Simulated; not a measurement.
**MnCo2N2: magnetic states**

Aim, for MnCo2N2: find which magnetic order is lowest.

Program: an electronic-structure code. Level of theory: DFT PBE, scalar-relativistic, plane waves, PAW for the base; runs at other levels say so in their headings and inputs. These are calculated values, not measurements.

1 further run of the same task is left out (it didn't finish).

**1. The starting structure**

It takes space group P-3m1 (No. 164, trigonal). The conventional cell has a = 2.878 Å, b = 2.878 Å, c = 6.453 Å, α = 90.00°, β = 90.00°, γ = 120.00°. Mn (site symmetry -3m) has 6 N at 2.09 Å as nearest neighbours. Co (site symmetry 3m) has 3 N at 1.89 Å as nearest neighbours. Around N (site symmetry 3m) lie 3 Co at 1.89 Å and 3 Mn at 2.09 Å.

Structure file:

```cif
data_structure
_symmetry_space_group_name_H-M 'P-3m1'
_symmetry_Int_Tables_number 164
_cell_length_a 2.8779
_cell_length_b 2.8779
_cell_length_c 6.4526
_cell_angle_alpha 90.000
_cell_angle_beta 90.000
_cell_angle_gamma 120.000
_cell_volume 46.28
loop_
_atom_site_label
_atom_site_type_symbol
_atom_site_symmetry_multiplicity
_atom_site_Wyckoff_symbol
_atom_site_fract_x
_atom_site_fract_y
_atom_site_fract_z
_atom_site_occupancy
Mn1 Mn 1 b 0.00000 0.00000 0.50000 1
Co1 Co 2 d 0.66667 0.33333 0.16436 1
N1 N 2 d 0.66667 0.33333 0.69536 1
```

The structure comes from the Materials Project (structure only); it is used as listed.

**2. The base input**

File input.yaml:

```yaml
crystal:
  lattice:
    - [2.8779217701, 0.0, 0.0]
    - [-1.4389608851, 2.492353363, 0.0]
    - [0.0, 0.0, 6.4526060264]
  atoms:
    - { symbol: Mn, position: [0.0, 0.0, 0.5], spin: 2.84 }
    - { symbol: Co, position: [0.66666667, 0.33333333, 0.164362], spin: 0.37 }
    - { symbol: Co, position: [0.33333333, 0.66666667, 0.835638], spin: 0.37 }
    - { symbol: "N", position: [0.66666667, 0.33333333, 0.695364] }
    - { symbol: "N", position: [0.33333333, 0.66666667, 0.304636] }
basis:
  ecutwfc: 420
kpoints:
  mp_grid: { grid: [12, 12, 6] }
hamiltonian:
  xc: pbe
scf:
  occupations: { method: gaussian, width: 0.1 }
output:
  forces: true
  stress: true
  eigenvalues: true
  populations: true
  write_density: true
  write_potential: true
  elf: true
  volumetric_format: npy
magnetization:
  spin_polarized: true
```

It was run beforehand and gave: -2983.7217 eV/atom at zero smearing, pressure -2.51 GPa, largest force 0.092 eV/Å, no gap on the mesh, site moments Mn +2.57, Co +0.42 (×2) μB, in 14 SCF cycles and 73 s.

**3. Start: no spin polarisation, with r2SCAN**

File input.yaml:

```yaml
crystal:
  lattice:
    - [2.8779217701, 0.0, 0.0]
    - [-1.4389608851, 2.492353363, 0.0]
    - [0.0, 0.0, 6.4526060264]
  atoms:
    - { symbol: Mn, position: [0.0, 0.0, 0.5] }
    - { symbol: Co, position: [0.6666666667, 0.3333333333, 0.164362] }
    - { symbol: Co, position: [0.3333333333, 0.6666666667, 0.835638] }
    - { symbol: "N", position: [0.6666666667, 0.3333333333, 0.695364] }
    - { symbol: "N", position: [0.3333333333, 0.6666666667, 0.304636] }
basis:
  ecutwfc: 500
kpoints:
  mp_grid: { grid: [12, 12, 6] }
hamiltonian:
  xc: r2scan
scf:
  occupations: { method: gaussian, width: 0.1 }
  lower_state_search: "off"
output:
  forces: true
  stress: true
  eigenvalues: true
```

Launch:

```
dft run input.yaml --threads 1 --pin off --max-ram 2560MiB --backend cpu --events-out ev --progress --plain --runs-dir out
```

Log, shortened:

```text
Warning: RAYON_NUM_THREADS=1 ignored (pool sized by the plan → 1); use --threads N
[...]
Pseudopotentials: kind: paw
Pseudopotential: Mn, paw, valence charge 15, recommended cutoff 500 eV (meta_gga), Mn.paw
Pseudopotential: Co, paw, valence charge 17, recommended cutoff 500 eV (meta_gga), Co.paw
Pseudopotential: N, paw, valence charge 5, recommended cutoff 500 eV (meta_gga), N.paw
Functional definition: r2SCAN
[...]
Crystal: 5 atoms, lattice volume = 46.283 Å³
Basis set: ecut = 500 eV, 1163 PW (Γ), exchange–correlation on 96×96×192 points (64 copies of the dense FFT grid, shifted against one another)
Bands: 36, of which v1, the nominal top of the filled ones, is band 30 counted from 1 (29 counted from 0)
Symmetry: 12 space group operations
Space group: P-3m1 (ITA 164), of the structure as read, at distance tolerance 3.6e-5 Å
k-points: 100 of 864
[...]
SCF iter   1: F=-14929.858062 eV  HF=-14934.819336 eV  |F-HF|=4.96e0  |Δ(HF+E_count)|=         —  Δρ=8.85e-2  dr2=5.55e0  dr2_τ=2.24e-1  ethr=1.77e-3  ⟨swp⟩=6.0  Hψ=13759  notcnv=0
[...]
SCF iter  14: F=-14934.991218 eV  HF=-14934.991218 eV  |F-HF|=5.91e-8  |Δ(HF+E_count)|=   1.58e-8  Δρ=1.30e-5  dr2=7.00e-8  dr2_τ=1.27e-9  ethr=1.69e-10  ⟨swp⟩=8.0  Hψ=15252  notcnv=0
[...]
SCF converged after 14 iterations
Free energy (F): -14934.991218 eV
[...]
E sigma→0 (E₀):  -14934.972524 eV
Entropy (-TS):   -0.037388 eV (-7.478 meV/atom)
Fermi energy:    16.947146 eV
[...]
--- Forces (eV/Å), atoms counted from 1 ---
  atom   1  Mn     0.00000000     0.00000000     0.00000000
  atom   2  Co    -0.00000000     0.00000000    -0.04597834
  atom   3  Co     0.00000000    -0.00000000     0.04597834
  atom   4  N      0.00000000     0.00000000    -0.52150891
  atom   5  N     -0.00000000     0.00000000     0.52150891
[...]
--- Stress (GPa, compression-positive) ---
      -20.168143      -0.000000      -0.000000
       -0.000000     -20.168143      -0.000000
       -0.000000       0.000000     -12.960732
  P = ⅓ Tr σ = -17.7657 GPa (-177.657 kbar)
--- Band table (eV; the first three rows and the last of 100) ---
[...]
```

It took 47 s on 1 thread of Arm Neoverse N1, shared host; peak memory 0.56 GiB.

Read-out: -2986.9945 eV/atom at zero smearing, pressure -17.77 GPa, largest force 0.522 eV/Å and no gap on the mesh.

(Part 1 of 2 ends here.)
